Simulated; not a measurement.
# C₂H₅BrOSi: a spread of methods and bases, part 2 of 2

Gaussian basis; the settings change from run to run. The steps go on from the part before.

## Step 7: PBE0-DH/cc-pVTZ

Set apart from the defaults: charge -1, multiplicity 2.

in.yaml

```yaml
crystal:
  periodic: [false, false, false]
  atoms:
    - {symbol: C, position_ang: [-0.658707, -1.603707, 1.223339]}
    - {symbol: C, position_ang: [-0.579807, -0.559495, 0.417024]}
    - {symbol: O, position_ang: [0.550956, 0.189313, 0.308224]}
    - {symbol: Si, position_ang: [0.813782, 1.375757, -0.791634]}
    - {symbol: Br, position_ang: [1.040282, 0.535780, -2.829543]}
    - {symbol: H, position_ang: [0.184929, -1.916147, 1.825581]}
    - {symbol: H, position_ang: [-1.582870, -2.160605, 1.286446]}
    - {symbol: H, position_ang: [-1.419420, -0.237398, -0.196362]}
    - {symbol: H, position_ang: [-0.341669, 2.300069, -0.841998]}
    - {symbol: H, position_ang: [2.075624, 2.025334, -0.397977]}
basis:
  gaussian: {orbitals: cc-pVTZ}
total_charge: -1
magnetization: {spin_polarized: true, initial_magnetization: 1}
hamiltonian: {xc: {name: PBE0-DH}}
```

On the command line:

```bash
dft run in.yaml --threads 4 --pin off --events-out ev --progress --plain --max-ram 10444MiB
```

Standard output:

```text
Functional definition: PBE0-DH
  name "PBE0-DH"
  cite "Brémond & Adamo, J. Chem. Phys. 135, 024106 (2011) doi:10.1063/1.3604569"
  cite "Perdew, Burke & Ernzerhof, Phys. Rev. Lett. 77, 3865 (1996) doi:10.1103/PhysRevLett.77.3865"
  parameter a = 1/2
  parameter c = 1/8
  exchange = (1 - a)*pbe_x + a*exact_x
  correlation = (1 - c)*pbe_c + c*(mp2_os + mp2_ss)
1399 factors; integrals over basis functions are off by at most 9.6e-4 eV
mean field evaluation 1: about -82101.1689 eV, gradient 3.0e1 eV
mean field evaluation 2: about -82101.3177 eV, gradient 3.0e1 eV
mean field evaluation 4: about -82105.6669 eV, gradient 6.1e0 eV
mean field evaluation 8: about -82106.1728 eV, gradient 1.2e0 eV
mean field evaluation 16: about -82106.2340 eV, gradient 4.5e-2 eV
mean field evaluation 32: about -82106.2352 eV, gradient 4.0e-3 eV
mean field evaluation 64: about -82106.2351 eV, gradient 5.3e-2 eV
mean field evaluation 96: about -82105.9850 eV, gradient 2.0e0 eV
mean field -82106.23520776 eV, -3017.3484902800 hartree, gradient 2.9e-7 eV, S^2 0.756427; 8 other end points of the search recorded, 0 dependent functions left out
17 core orbitals not correlated: weight in the atoms' cores, before any rotation towards them, 1.000 or more for the frozen orbitals, at most 0.000 for the correlated occupied ones
reference -82106.23522871 eV, -3017.3484910500 hartree; 21, 20 occupied and 199, 200 virtual orbitals, 1399 factors
second order -31.33062496 eV of doubles, -0.00000000 eV of singles
Total energy: -82110.15155683 eV, -3017.4924134538 hartree
```

It took 24 s on 4 threads of Intel Xeon 6975P-C, shared host; peak memory 1.1 GiB.

⟨S²⟩ 0.756.

## Step 8: CAM-B3LYP/pcseg-2

Set apart from the defaults: charge +1, multiplicity 2, density fitting with def2-universal-jkfit, high accuracy.

Edit in.yaml of step 7 so:

```diff
@@ -14,5 +14,6 @@
 basis:
-  gaussian: {orbitals: cc-pVTZ}
-total_charge: -1
+  gaussian: {orbitals: pcseg-2, fitting: {mean_field: def2-universal-jkfit}}
+total_charge: 1
 magnetization: {spin_polarized: true, initial_magnetization: 1}
-hamiltonian: {xc: {name: PBE0-DH}}
+hamiltonian: {xc: {name: CAM-B3LYP}}
+accuracy: high
```

Same command.

Standard output:

```text
Functional definition: CAM-B3LYP
  name "CAM-B3LYP"
  cite "Yanai, Tew & Handy, Chem. Phys. Lett. 393, 51 (2004) doi:10.1016/j.cplett.2004.06.011"
  cite "Iikura, Tsuneda, Yanai & Hirao, J. Chem. Phys. 115, 3540 (2001) doi:10.1063/1.1383587"
  cite "Becke, Phys. Rev. A 38, 3098 (1988) doi:10.1103/PhysRevA.38.3098"
  cite "Lee, Yang & Parr, Phys. Rev. B 37, 785 (1988) doi:10.1103/PhysRevB.37.785"
  cite "Vosko, Wilk & Nusair, Can. J. Phys. 58, 1200 (1980) doi:10.1139/p80-159"
  parameter alpha = 0.19
  parameter beta = 0.46
  parameter omega = 0.33/bohr
  parameter ac = 0.81
  # Exact exchange under (alpha + beta erf(omega r))/r, Becke's under what is left of 1/r.
  exchange = (1 - alpha - beta)*b88_x + beta*b88_x_sr(omega) + alpha*exact_x + beta*exact_x_lr(omega)
  correlation = (1 - ac)*vwn5_c + ac*lyp_c
711 factors; integrals over basis functions are off by at most 1.2e0 eV
711 factors; integrals over basis functions are off by at most 2.1e-6 eV
mean field evaluation 1: about -82110.2119 eV, gradient 5.5e1 eV
mean field evaluation 2: about -82083.4916 eV, gradient 9.5e1 eV
mean field evaluation 4: about -82123.1558 eV, gradient 1.1e1 eV
mean field evaluation 8: about -82123.7905 eV, gradient 2.6e-1 eV
mean field evaluation 16: about -82123.7971 eV, gradient 3.3e-3 eV
mean field evaluation 32: about -82123.7971 eV, gradient 3.2e-7 eV
mean field -82123.79712982 eV, -3017.9938790119 hartree, gradient 6.3e-8 eV, S^2 0.757984; 4 other end points of the search recorded, 0 dependent functions left out
reference -82123.79715243 eV, -3017.9938798428 hartree; 37, 36 occupied and 200, 201 virtual orbitals, 711 factors
Total energy: -82123.79715243 eV, -3017.9938798428 hartree
```

Run time: 10 s. Hardware: 4 threads of Intel Xeon 6975P-C, shared host; peak memory 1.1 GiB.

⟨S²⟩ 0.758.

## Step 9: HSE06/ANO-RCC-VTZP

This run has charge +1, multiplicity 2, D4 dispersion, high accuracy.

Edit in.yaml of step 8 so:

```diff
@@ -14,6 +14,7 @@
 basis:
-  gaussian: {orbitals: pcseg-2, fitting: {mean_field: def2-universal-jkfit}}
+  gaussian: {orbitals: ANO-RCC-VTZP}
 total_charge: 1
 magnetization: {spin_polarized: true, initial_magnetization: 1}
-hamiltonian: {xc: {name: CAM-B3LYP}}
+hamiltonian: {xc: {name: HSE06}, dispersion: d4}
 accuracy: high
+output: {forces: true}
```

Same command.

Standard output:

```text
Functional definition: HSE06
  name "HSE06"
  cite "Heyd, Scuseria & Ernzerhof, J. Chem. Phys. 118, 8207 (2003) doi:10.1063/1.1564060"
  cite "Krukau, Vydrov, Izmaylov & Scuseria, J. Chem. Phys. 125, 224106 (2006) doi:10.1063/1.2404663"
  cite "Heyd & Scuseria, J. Chem. Phys. 120, 7274 (2004) doi:10.1063/1.1668634"
  cite "Ernzerhof & Perdew, J. Chem. Phys. 109, 3313 (1998) doi:10.1063/1.476928"
  cite "Perdew, Burke & Ernzerhof, Phys. Rev. Lett. 77, 3865 (1996) doi:10.1103/PhysRevLett.77.3865"
  parent pbe
  parameter a = 0.25
  parameter omega = 0.11/bohr
  # The whole range is PBE's own exchange, as in plane waves. The composition of these papers is wPBEh.
  exchange = pbe_x - a*pbe_x_sr(omega) + a*exact_x_sr(omega)
  correlation = pbe_c
4433 factors; integrals over basis functions are off by at most 4.2e-9 eV
165 factors; integrals over basis functions are off by at most 1.5e-9 eV
mean field evaluation 1: about -82981.2242 eV, gradient 5.8e1 eV
mean field evaluation 2: about -82876.5850 eV, gradient 1.4e2 eV
mean field evaluation 4: about -82991.1437 eV, gradient 2.9e1 eV
mean field evaluation 8: about -82997.2659 eV, gradient 7.8e-1 eV
mean field evaluation 16: about -82997.4838 eV, gradient 2.5e-2 eV
mean field evaluation 32: about -82997.4838 eV, gradient 6.6e-6 eV
mean field -82997.48379325 eV, -3050.1012716870 hartree, gradient 4.0e-8 eV, S^2 0.758053; 4 other end points of the search recorded, 0 dependent functions left out
the calculation of the forces begins
reference -82997.48379934 eV, -3050.1012719108 hartree; 37, 36 occupied and 200, 201 virtual orbitals, 4433 factors
Total energy: -82997.65131529 eV, -3050.1074280082 hartree
Relativity: scalar
Atom 0 at    -0.658707    -1.603707     1.223339 Å, force     0.240941    -2.412116     2.078584 eV/Å
Atom 1 at    -0.579807    -0.559495     0.417024 Å, force     2.054450     4.352702    -2.450988 eV/Å
Atom 2 at     0.550956     0.189313     0.308224 Å, force    -2.835329    -3.872701     1.773506 eV/Å
Atom 3 at     0.813782     1.375757    -0.791634 Å, force     0.769836     2.613467    -2.383314 eV/Å
Atom 4 at     1.040282     0.535780    -2.829543 Å, force    -0.068472    -0.137286     0.556340 eV/Å
Atom 5 at     0.184929    -1.916147     1.825581 Å, force     0.053496    -0.044307     0.048820 eV/Å
Atom 6 at    -1.582870    -2.160605     1.286446 Å, force    -0.071549    -0.051004     0.016868 eV/Å
Atom 7 at    -1.419420    -0.237398    -0.196362 Å, force     0.024193     0.014268    -0.037217 eV/Å
Atom 8 at    -0.341669     2.300069    -0.841998 Å, force    -0.086185    -0.259142     0.231905 eV/Å
Atom 9 at     2.075624     2.025334    -0.397977 Å, force    -0.081381    -0.203881     0.165499 eV/Å
Dipole moment:    -0.851402    -0.691811     1.498962 e Å
```

Wall time 2.5 min (4 threads of Intel Xeon 6975P-C, shared host); peak memory 2.7 GiB.

Largest force 5.401 eV/Å, ⟨S²⟩ 0.758.

## Step 10: wPBEh/def2-mTZVPP

This run has a grid of angular degree 47.

Edit in.yaml of step 9 so:

```diff
@@ -14,7 +14,4 @@
 basis:
-  gaussian: {orbitals: ANO-RCC-VTZP}
-total_charge: 1
-magnetization: {spin_polarized: true, initial_magnetization: 1}
-hamiltonian: {xc: {name: HSE06}, dispersion: d4}
-accuracy: high
+  gaussian: {orbitals: def2-mTZVPP, final_grid: {core_spheres: 20, valence_spheres: 16, degree: 47}}
+hamiltonian: {xc: {name: wPBEh}}
 output: {forces: true}
```

Same command.

Standard output:

```text
Functional definition: wPBEh
  name "wPBEh"
  cite "Heyd, Scuseria & Ernzerhof, J. Chem. Phys. 118, 8207 (2003) doi:10.1063/1.1564060"
  cite "Krukau, Vydrov, Izmaylov & Scuseria, J. Chem. Phys. 125, 224106 (2006) doi:10.1063/1.2404663"
  cite "Heyd & Scuseria, J. Chem. Phys. 120, 7274 (2004) doi:10.1063/1.1668634"
  cite "Ernzerhof & Perdew, J. Chem. Phys. 109, 3313 (1998) doi:10.1063/1.476928"
  cite "Perdew, Burke & Ernzerhof, Phys. Rev. Lett. 77, 3865 (1996) doi:10.1103/PhysRevLett.77.3865"
  parent pbe
  parameter a = 0.25
  parameter omega = 0.11/bohr
  exchange = wpbe_x - a*pbe_x_sr(omega) + a*exact_x_sr(omega)
  correlation = pbe_c
1377 factors; integrals over basis functions are off by at most 1.0e-3 eV
107 factors; integrals over basis functions are off by at most 3.5e-7 eV
mean field evaluation 1: about -82107.0202 eV, gradient 5.7e1 eV
mean field evaluation 2: about -82098.1988 eV, gradient 8.6e1 eV
mean field evaluation 4: about -82113.3520 eV, gradient 6.2e0 eV
mean field evaluation 8: about -82113.5582 eV, gradient 9.6e-1 eV
mean field evaluation 16: about -82113.5604 eV, gradient 1.3e-4 eV
mean field -82113.56038995 eV, -3017.6176857604 hartree, gradient 3.6e-5 eV, S^2 0.000000; 0 other end points of the search recorded, 0 dependent functions left out
the calculation of the forces begins
reference -82113.56043029 eV, -3017.6176872428 hartree; 37, 37 occupied and 113, 113 virtual orbitals, 1377 factors
Total energy: -82113.56043029 eV, -3017.6176872428 hartree
Atom 0 at    -0.658707    -1.603707     1.223339 Å, force     0.004882    -0.026998     0.024325 eV/Å
Atom 1 at    -0.579807    -0.559495     0.417024 Å, force    -0.121356    -0.057030    -0.003884 eV/Å
Atom 2 at     0.550956     0.189313     0.308224 Å, force     0.073362    -0.069645     0.139174 eV/Å
Atom 3 at     0.813782     1.375757    -0.791634 Å, force     0.019448     0.272658     0.064956 eV/Å
Atom 4 at     1.040282     0.535780    -2.829543 Å, force     0.030884    -0.075096    -0.226916 eV/Å
Atom 5 at     0.184929    -1.916147     1.825581 Å, force     0.003213    -0.005753     0.005545 eV/Å
Atom 6 at    -1.582870    -2.160605     1.286446 Å, force    -0.010767    -0.012781     0.008534 eV/Å
Atom 7 at    -1.419420    -0.237398    -0.196362 Å, force    -0.001077     0.008469    -0.003614 eV/Å
Atom 8 at    -0.341669     2.300069    -0.841998 Å, force     0.016469    -0.020199    -0.001671 eV/Å
Atom 9 at     2.075624     2.025334    -0.397977 Å, force    -0.015056    -0.013625    -0.006448 eV/Å
Dipole moment:    -0.166551     0.142029     0.135450 e Å
```

It took 2.2 s on 4 threads of Intel Xeon 6975P-C, shared host; peak memory 0.45 GiB.

Largest force 0.281 eV/Å, dipole 1.24 D.

## Step 11: The runs in one table

```tsv
level	charge	multiplicity	geometry	functions	energy (eV)	time
wB97/aug-cc-pVDZ	0	1	shaken, point charge	177	-82127.753	9.5 s
PBE0-DH/pcseg-2	0	1	relaxed	237	-82111.637	7.5 s
B2GP-PLYP/cc-pVDZ	0	1	relaxed	112	-82101.452	3.3 s
SVWN5/def2-TZVP	0	1	shaken	208	-81963.589	0.6 s
SVWN5/ANO-RCC-VTZP	0	1	relaxed	237	-82855.697	1.4 s
PBE0-DH/cc-pVTZ	-1	2	relaxed	237	-82110.152	24 s
CAM-B3LYP/pcseg-2	1	2	relaxed	237	-82123.797	10 s
HSE06/ANO-RCC-VTZP	1	2	relaxed	237	-82997.651	2.5 min
wPBEh/def2-mTZVPP	0	1	relaxed	150	-82113.560	2.2 s
```

## Step 12: Summary of results

This closing draws on all 2 parts.

| quantity | value |
| --- | --- |
| runs | 9 |
| quickest | SVWN5/def2-TZVP, 0.6 s |
| slowest | HSE06/ANO-RCC-VTZP, 2.5 min |
| spread of total energies, same state and geometry | 754.2 eV |
| dipole, same state and geometry | 1.23 to 1.24 D |

HSE06/ANO-RCC-VTZP took 253 times as long as SVWN5/def2-TZVP. The jobs differ in tasks and options as well as level. The totals spread over 754 eV; they can't be compared across methods or bases. Some of these runs are scalar-relativistic and others not, which shifts the totals of all-electron atoms past neon by several eV an atom and more; core potentials, where a basis has them, take the core out of the total altogether. At the PBE0-D4/def2-TZVP geometry and in the same state, the sound runs without point charges leave forces up to 0.28 eV/Å (wPBEh/def2-mTZVPP).
